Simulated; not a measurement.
**GeH₃F (singlet): the correlation ladder at distance Ge1–F2 = 3.896 Å, cc-pVDZ**

How much of the correlation energy of GeH₃F (singlet) does each wave-function method recover here?

Computed with an electronic-structure code, Gaussian basis. Level: cc-pVDZ, core rule «outside noble gas», up to 15 orbitals frozen.

Plan: UHF; CCSD(T) on RHF; CCSD(T) on UHF; BCCD(T) on RHF; CISD; CCSDT(Q) on RHF; CCSDT(Q) on UHF; CASSCF and MRCISD+Q, 2 electrons in 2 orbitals; CASSCF and NEVPT2, 2 electrons in 2 orbitals; CASSCF and NEVPT2, 14 electrons in 11 orbitals.

36 further runs of the same task are left out: 7 for a known fault of the program, 1 for a mislabelled method, 26 that didn't finish, 2 set aside as unsound or not needed.

## (1) What is computed

The geometry derives from a PBE0/def2-TZVP stationary point (not a proven minimum). One bond is set to the value named and the two fragments are kept rigid. No spin-orbit coupling is included. The filled d shell of Ge may be among the frozen orbitals whatever the setting's name suggests; the logs give the count.

5 atoms, charge 0, spin multiplicity 1.

Atoms are counted from 1 here; the program's logs count them from 0.

Bond lengths: Ge1–H3 1.533 Å, Ge1–H4 1.533 Å, Ge1–H5 1.533 Å. Angles: H3–Ge1–H4 112.5°, H3–Ge1–H5 112.5°, H4–Ge1–H5 112.5°.

Coordinates:

```xyz
5
FGeH3
Ge   -0.7682   -0.0055    0.0035
F     3.1277    0.0224   -0.0144
H    -1.2076    1.4634    0.0065
H    -1.1860   -0.7453    1.2798
H    -1.1977   -0.7437   -1.2697
```

In the tables R marks a restricted determinant and U an unrestricted one; 'pair' is the active space of 2 electrons in 2 orbitals; 'valence' is the active space of 14 electrons in 11 orbitals; energies count from the table's Hartree-Fock row.

## (2) UHF

Input file in.yaml:

```yaml
crystal:
  periodic: [false, false, false]
  atoms:
    - {symbol: Ge, position_ang: [-0.768186, -0.005495, 0.003531]}
    - {symbol: F, position_ang: [3.127673, 0.022373, -0.014377]}
    - {symbol: H, position_ang: [-1.207611, 1.463370, 0.006471]}
    - {symbol: H, position_ang: [-1.185959, -0.745326, 1.279769]}
    - {symbol: H, position_ang: [-1.197690, -0.743733, -1.269732]}
basis:
  gaussian: {orbitals: cc-pVDZ}
magnetization: {spin_polarized: true, initial_magnetization: 0}
hamiltonian: {xc: hf}
output: {orbitals: {seedname: orbitals}}
```

The run is started by

```console
dft run in.yaml --threads 1 --pin off --events-out ev --progress --plain --max-ram 2393MiB
```

The log of the run:

```text
Functional definition: HF
  name "HF"
  cite "Fock, Z. Phys. 61, 126 (1930) doi:10.1007/BF01340294"
  parent pbe
  exchange = exact_x
  correlation = 0
585 factors; integrals over basis functions are off by at most 1.0e-3 eV
mean field evaluation 1: about -59215.8329 eV, gradient 3.0e1 eV
mean field evaluation 2: about -59215.8329 eV, gradient 3.0e1 eV
mean field evaluation 4: about -59218.1451 eV, gradient 1.6e1 eV
mean field evaluation 8: about -59219.4991 eV, gradient 2.1e0 eV
mean field evaluation 16: about -59219.5381 eV, gradient 8.1e-3 eV
mean field evaluation 32: about -59223.1342 eV, gradient 1.2e-5 eV
mean field evaluation 64: about -59223.0354 eV, gradient 6.3e0 eV
mean field evaluation 96: about -59223.1088 eV, gradient 2.9e-2 eV
mean field evaluation 128: about -59223.1088 eV, gradient 4.9e-2 eV
mean field evaluation 160: about -59223.1149 eV, gradient 1.4e-1 eV
mean field -59223.13424800 eV, -2176.4100407319 hartree, gradient 2.7e-6 eV, S^2 1.000038; 5 other end points of the search recorded, 0 dependent functions left out
reference -59223.13424800 eV, -2176.4100407319 hartree; 22, 22 occupied and 34, 34 virtual orbitals, 585 factors
Total energy: -59223.13424800 eV, -2176.4100407319 hartree
```

It took 1.7 s on 1 thread of Intel Xeon 6975P-C, shared host.

From the report: ⟨S²⟩ of the determinant 1.000 (pure singlet: 0.00). The determinant is far from a pure spin state, so its energy mixes those of several spin states (harmless only where they are near-degenerate, as at dissociation).

The unrestricted solution breaks the spin symmetry, so the restricted determinant is unstable here.

## (3) CCSD(T) on RHF

Changes to in.yaml since step 2:

```diff
@@ -10,4 +10,3 @@
   gaussian: {orbitals: cc-pVDZ}
-magnetization: {spin_polarized: true, initial_magnetization: 0}
-hamiltonian: {xc: hf}
-output: {orbitals: {seedname: orbitals}}
+magnetization: {spin_polarized: false}
+correlation: {method: ccsd_t, electrons: outside_noble_gas}
```

Launched as before.

The log of the run:

```text
Functional definition: HF
  name "HF"
  cite "Fock, Z. Phys. 61, 126 (1930) doi:10.1007/BF01340294"
  parent pbe
  exchange = exact_x
  correlation = 0
585 factors; integrals over basis functions are off by at most 1.0e-3 eV
mean field evaluation 1: about -59215.8329 eV, gradient 4.2e1 eV
mean field evaluation 2: about -59215.8329 eV, gradient 4.2e1 eV
mean field evaluation 4: about -59218.1451 eV, gradient 2.2e1 eV
mean field evaluation 8: about -59219.4990 eV, gradient 3.0e0 eV
mean field evaluation 16: about -59219.5381 eV, gradient 1.0e-4 eV
mean field -59219.53805921 eV, -2176.2778832315 hartree, gradient 1.8e-6 eV, S^2 0.000000; 0 other end points of the search recorded, 0 dependent functions left out; unrestricted orbitals would lower it
mean field evaluation 32: about -59219.7800 eV, gradient 2.6e1 eV
unrestricted determinant -59223.13424800 eV, -2176.4100407319 hartree, S^2 1.0000
15 core orbitals not correlated: weight in the atoms' cores, before any rotation towards them, 1.000 or more for the frozen orbitals, at most 0.000 for the correlated occupied ones
reference -59219.53805921 eV, -2176.2778832315 hartree; 7, 7 occupied and 34, 34 virtual orbitals, 585 factors
second order -8.78192247 eV of doubles, -0.00000000 eV of singles
cycle   1  -8.39217289 eV  change   -4.3e-1 eV  update   2.5e-1
cycle   2  -9.22917468 eV  change   -8.4e-1 eV  update   1.6e-1
cycle   3  -9.01022982 eV  change    2.2e-1 eV  update   2.1e-1
cycle   4  -9.61506641 eV  change   -6.0e-1 eV  update   1.6e-1
cycle   5  -9.26675686 eV  change    3.5e-1 eV  update   1.9e-1
cycle   6  -9.86744072 eV  change   -6.0e-1 eV  update   1.6e-1
cycle   7  -9.41621794 eV  change    4.5e-1 eV  update   1.8e-1
cycle   8  -10.06361177 eV  change   -6.5e-1 eV  update   1.7e-1
cycle   9  -9.49511359 eV  change    5.7e-1 eV  update   1.9e-1
cycle  10  -10.13946881 eV  change   -6.4e-1 eV  update   1.7e-1
cycle  11  -9.67192053 eV  change    4.7e-1 eV  update   1.4e-1
cycle  12  -10.13978888 eV  change   -4.7e-1 eV  update   1.2e-1
cycle  13  -9.79499494 eV  change    3.4e-1 eV  update   1.0e-1
cycle  14  -10.13859349 eV  change   -3.4e-1 eV  update   8.9e-2
cycle  15  -9.88107972 eV  change    2.6e-1 eV  update   7.7e-2
cycle  16  -10.13550364 eV  change   -2.5e-1 eV  update   6.6e-2
cycle  17  -9.94167798 eV  change    1.9e-1 eV  update   5.7e-2
cycle  18  -10.04392693 eV  change   -1.0e-1 eV  update   5.0e-2
cycle  19  -10.09298146 eV  change   -4.9e-2 eV  update   7.9e-3
cycle  20  -10.09608548 eV  change   -3.1e-3 eV  update   3.0e-3
cycle  21  -10.09444427 eV  change    1.6e-3 eV  update   5.1e-4
cycle  22  -10.09361900 eV  change    8.3e-4 eV  update   2.2e-4
cycle  23  -10.09343478 eV  change    1.8e-4 eV  update   6.6e-5
cycle  24  -10.09343945 eV  change   -4.7e-6 eV  update   1.3e-5
cycle  25  -10.09336477 eV  change    7.5e-5 eV  update   1.1e-5
cycle  26  -10.09339017 eV  change   -2.5e-5 eV  update   5.8e-6
cycle  27  -10.09339194 eV  change   -1.8e-6 eV  update   1.1e-6
perturbative correction -3.46223166 eV, -0.1272346668 hartree
WARN: the results are in doubt because among natural orbitals full CI differs from the method by +0.156 eV
Total energy: -59233.09368282 eV, -2176.7760432108 hartree
In doubt: among natural orbitals full CI differs from the method by +0.156 eV
```

Wall time 1.1 s (1 thread of Intel Xeon 6975P-C, shared host).

From the report: correlation -13.5556 eV; T1 0.160; largest double amplitude 0.82. Mind the lines of doubt at the end of the log.

## (4) CCSD(T) on UHF

Changes to in.yaml since step 3:

```diff
@@ -10,3 +10,3 @@
   gaussian: {orbitals: cc-pVDZ}
-magnetization: {spin_polarized: false}
+magnetization: {spin_polarized: true, initial_magnetization: 0}
 correlation: {method: ccsd_t, electrons: outside_noble_gas}
```

Launched as before.

The log of the run:

```text
Functional definition: HF
  name "HF"
  cite "Fock, Z. Phys. 61, 126 (1930) doi:10.1007/BF01340294"
  parent pbe
  exchange = exact_x
  correlation = 0
585 factors; integrals over basis functions are off by at most 1.0e-3 eV
mean field evaluation 1: about -59215.8329 eV, gradient 3.0e1 eV
mean field evaluation 2: about -59215.8329 eV, gradient 3.0e1 eV
mean field evaluation 4: about -59218.1451 eV, gradient 1.6e1 eV
mean field evaluation 8: about -59219.4991 eV, gradient 2.1e0 eV
mean field evaluation 16: about -59219.5381 eV, gradient 8.1e-3 eV
mean field evaluation 32: about -59223.1342 eV, gradient 7.1e-4 eV
mean field evaluation 64: about -59219.5381 eV, gradient 1.0e-4 eV
mean field evaluation 96: about -59223.1144 eV, gradient 1.4e-1 eV
mean field evaluation 128: about -59223.0354 eV, gradient 6.3e0 eV
mean field evaluation 160: about -59223.1089 eV, gradient 1.0e-5 eV
mean field evaluation 192: about -59223.1086 eV, gradient 3.7e-3 eV
mean field evaluation 224: about -59223.0031 eV, gradient 3.1e0 eV
mean field evaluation 256: about -59223.1342 eV, gradient 1.4e-2 eV
mean field evaluation 288: about -59223.1089 eV, gradient 2.1e-3 eV
mean field evaluation 320: about -59216.9698 eV, gradient 4.8e-1 eV
mean field evaluation 352: about -59216.9049 eV, gradient 1.3e0 eV
mean field evaluation 384: about -59217.4495 eV, gradient 5.3e-3 eV
mean field evaluation 416: about -59217.4614 eV, gradient 1.4e-3 eV
mean field evaluation 448: about -59216.9024 eV, gradient 3.5e-3 eV
mean field evaluation 480: about -59217.3691 eV, gradient 7.5e-2 eV
mean field evaluation 512: about -59217.1152 eV, gradient 4.0e0 eV
mean field evaluation 544: about -59217.3802 eV, gradient 1.7e-3 eV
mean field evaluation 576: about -59223.0197 eV, gradient 3.0e0 eV
mean field evaluation 608: about -59223.1342 eV, gradient 2.5e-4 eV
mean field evaluation 640: about -59223.1049 eV, gradient 2.5e-2 eV
mean field -59223.13424800 eV, -2176.4100407319 hartree, gradient 3.2e-6 eV, S^2 1.000038; 12 other end points of the search recorded, 0 dependent functions left out
determinant -59223.13424800 eV, -2176.4100407319 hartree, with singles and doubles -59230.44076267 eV, -2176.6785501935 hartree
determinant -59223.10886734 eV, -2176.4091080097 hartree, with singles and doubles -59230.40351735 eV, -2176.6771814531 hartree
determinant -59219.53805921 eV, -2176.2778832315 hartree, with singles and doubles -59228.80481738 eV, -2176.6184303128 hartree
determinant -59223.13424800 eV, -2176.4100407319 hartree, with singles and doubles -59230.44243684 eV, -2176.6786117181 hartree
determinant -59223.10886734 eV, -2176.4091080097 hartree, with singles and doubles -59230.40362353 eV, -2176.6771853553 hartree
15 core orbitals not correlated, not the lowest: weight in the atoms' cores, before any rotation towards them, 0.999 or more for the frozen orbitals, at most 0.000 for the correlated occupied ones
reference -59223.13424800 eV, -2176.4100407319 hartree; 7, 7 occupied and 34, 34 virtual orbitals, 585 factors
second order -6.31462703 eV of doubles, -0.00000000 eV of singles
cycle   1  -7.30818951 eV  change   -6.7e-7 eV  update   4.7e-6
perturbative correction -0.08206413 eV, -0.0030158012 hartree
Total energy: -59230.52450164 eV, -2176.6816275438 hartree
```

Run time: 9.5 s. Hardware: 1 thread of Intel Xeon 6975P-C, shared host.

From the report: ⟨S²⟩ of the determinant 1.000 (pure singlet: 0.00); correlation -7.3903 eV; T1 0.012; largest double amplitude 0.05. The determinant is far from a pure spin state, so its energy mixes those of several spin states (harmless only where they are near-degenerate, as at dissociation).

## (5) BCCD(T) on RHF

Changes to in.yaml since step 4:

```diff
@@ -10,3 +10,3 @@
   gaussian: {orbitals: cc-pVDZ}
-magnetization: {spin_polarized: true, initial_magnetization: 0}
-correlation: {method: ccsd_t, electrons: outside_noble_gas}
+magnetization: {spin_polarized: false}
+correlation: {method: bccd_t, electrons: outside_noble_gas}
```

Launched as before.

The log of the run:

```text
Functional definition: HF
  name "HF"
  cite "Fock, Z. Phys. 61, 126 (1930) doi:10.1007/BF01340294"
  parent pbe
  exchange = exact_x
  correlation = 0
585 factors; integrals over basis functions are off by at most 1.0e-3 eV
mean field evaluation 1: about -59215.8329 eV, gradient 4.2e1 eV
mean field evaluation 2: about -59215.8329 eV, gradient 4.2e1 eV
mean field evaluation 4: about -59218.1451 eV, gradient 2.2e1 eV
mean field evaluation 8: about -59219.4990 eV, gradient 3.0e0 eV
mean field evaluation 16: about -59219.5381 eV, gradient 1.0e-4 eV
mean field -59219.53805921 eV, -2176.2778832315 hartree, gradient 1.8e-6 eV, S^2 0.000000; 0 other end points of the search recorded, 0 dependent functions left out; unrestricted orbitals would lower it
mean field evaluation 32: about -59219.7800 eV, gradient 2.6e1 eV
unrestricted determinant -59223.13424800 eV, -2176.4100407319 hartree, S^2 1.0000
15 core orbitals not correlated: weight in the atoms' cores, before any rotation towards them, 1.000 or more for the frozen orbitals, at most 0.000 for the correlated occupied ones
reference -59219.53805921 eV, -2176.2778832315 hartree; 7, 7 occupied and 34, 34 virtual orbitals, 585 factors
second order -8.78192247 eV of doubles, -0.00000000 eV of singles
cycle   1  -8.36243846 eV  change   -4.0e-1 eV  update   2.5e-1
cycle   2  -9.35605661 eV  change   -9.9e-1 eV  update   1.9e-1
cycle   3  -8.76514053 eV  change    5.9e-1 eV  update   2.7e-1
cycle   4  -9.52624088 eV  change   -7.6e-1 eV  update   2.5e-1
cycle   5  -8.70663643 eV  change    8.2e-1 eV  update   3.3e-1
cycle   6  -9.39395806 eV  change   -6.9e-1 eV  update   3.3e-1
cycle   7  -8.58664327 eV  change    8.1e-1 eV  update   3.8e-1
cycle   8  -9.23290945 eV  change   -6.5e-1 eV  update   3.7e-1
cycle   9  -8.53988860 eV  change    6.9e-1 eV  update   4.1e-1
cycle  10  -9.14718507 eV  change   -6.1e-1 eV  update   4.0e-1
cycle  11  -8.58914997 eV  change    5.6e-1 eV  update   4.2e-1
cycle  12  -9.13363668 eV  change   -5.4e-1 eV  update   4.1e-1
cycle  13  -8.69599280 eV  change    4.4e-1 eV  update   4.1e-1
cycle  14  -9.40132967 eV  change   -7.1e-1 eV  update   3.5e-1
cycle  15  -9.64279714 eV  change   -2.4e-1 eV  update   2.7e-1
cycle  16  -9.83793790 eV  change   -2.0e-1 eV  update   2.2e-1
cycle  17  -9.95289771 eV  change   -1.1e-1 eV  update   1.8e-1
cycle  18  -10.00621621 eV  change   -5.3e-2 eV  update   1.5e-1
cycle  19  -10.07102114 eV  change   -6.5e-2 eV  update   1.2e-1
cycle  20  -10.08296711 eV  change   -1.2e-2 eV  update   1.0e-1
cycle  21  -10.12166448 eV  change   -3.9e-2 eV  update   8.7e-2
cycle  22  -10.12074714 eV  change    9.2e-4 eV  update   7.4e-2
cycle  23  -10.14431790 eV  change   -2.4e-2 eV  update   6.3e-2
cycle  24  -10.13997346 eV  change    4.3e-3 eV  update   5.3e-2
cycle  25  -10.16216164 eV  change   -2.2e-2 eV  update   4.5e-2
cycle  26  -10.16271259 eV  change   -5.5e-4 eV  update   7.5e-4
cycle  27  -10.16264869 eV  change    6.4e-5 eV  update   3.2e-4
cycle  28  -10.16189261 eV  change    7.6e-4 eV  update   2.4e-4
cycle  29  -10.16198209 eV  change   -8.9e-5 eV  update   1.5e-4
cycle  30  -10.16185093 eV  change    1.3e-4 eV  update   3.5e-5
cycle  31  -10.16177302 eV  change    7.8e-5 eV  update   3.2e-5
cycle  32  -10.16175974 eV  change    1.3e-5 eV  update   1.4e-5
cycle  33  -10.16175191 eV  change    7.8e-6 eV  update   6.2e-6
cycle  34  -10.16174340 eV  change    8.5e-6 eV  update   1.7e-6
perturbative correction -0.88347752 eV, -0.0324672002 hartree
WARN: these amplitudes may be one of several solutions (largest doubles amplitude 0.57, level shift 4.65 eV)
Total energy: -59230.58328014 eV, -2176.6837876139 hartree
```

Run time: 1.7 s. Hardware: 1 thread of Intel Xeon 6975P-C, shared host.

From the report: correlation -11.0452 eV; largest double amplitude 0.57. The report flags that the cluster equations may have other roots.

## (6) CISD

Changes to in.yaml since step 5:

```diff
@@ -10,3 +10,2 @@
   gaussian: {orbitals: cc-pVDZ}
-magnetization: {spin_polarized: false}
-correlation: {method: bccd_t, electrons: outside_noble_gas}
+correlation: {active_space: {ras: {orbitals: [7, 0, 34], electrons: 14, max_holes: 2, max_particles: 2}, fixed_orbitals: true}}
```

Launched as before.

The log of the run:

```text
Functional definition: HF
  name "HF"
  cite "Fock, Z. Phys. 61, 126 (1930) doi:10.1007/BF01340294"
  parent pbe
  exchange = exact_x
  correlation = 0
585 factors; integrals over basis functions are off by at most 1.0e-3 eV
mean field evaluation 1: about -59215.8329 eV, gradient 4.2e1 eV
mean field evaluation 2: about -59215.8329 eV, gradient 4.2e1 eV
mean field evaluation 4: about -59218.1451 eV, gradient 2.2e1 eV
mean field evaluation 8: about -59219.4990 eV, gradient 3.0e0 eV
mean field evaluation 16: about -59219.5381 eV, gradient 1.0e-4 eV
mean field -59219.53805921 eV, -2176.2778832315 hartree, gradient 1.8e-6 eV, S^2 0.000000; 0 other end points of the search recorded, 0 dependent functions left out
reference -59219.53805921 eV, -2176.2778832315 hartree; 22, 22 occupied and 34, 34 virtual orbitals, 585 factors
state -59227.99036407 eV, -2176.5884997057 hartree
Total energy: -59227.99036407 eV, -2176.5884997057 hartree
```

It took 1.2 s on 1 thread of Intel Xeon 6975P-C, shared host.

From the report: 40,855 determinants.

[end of part 1 of 2]
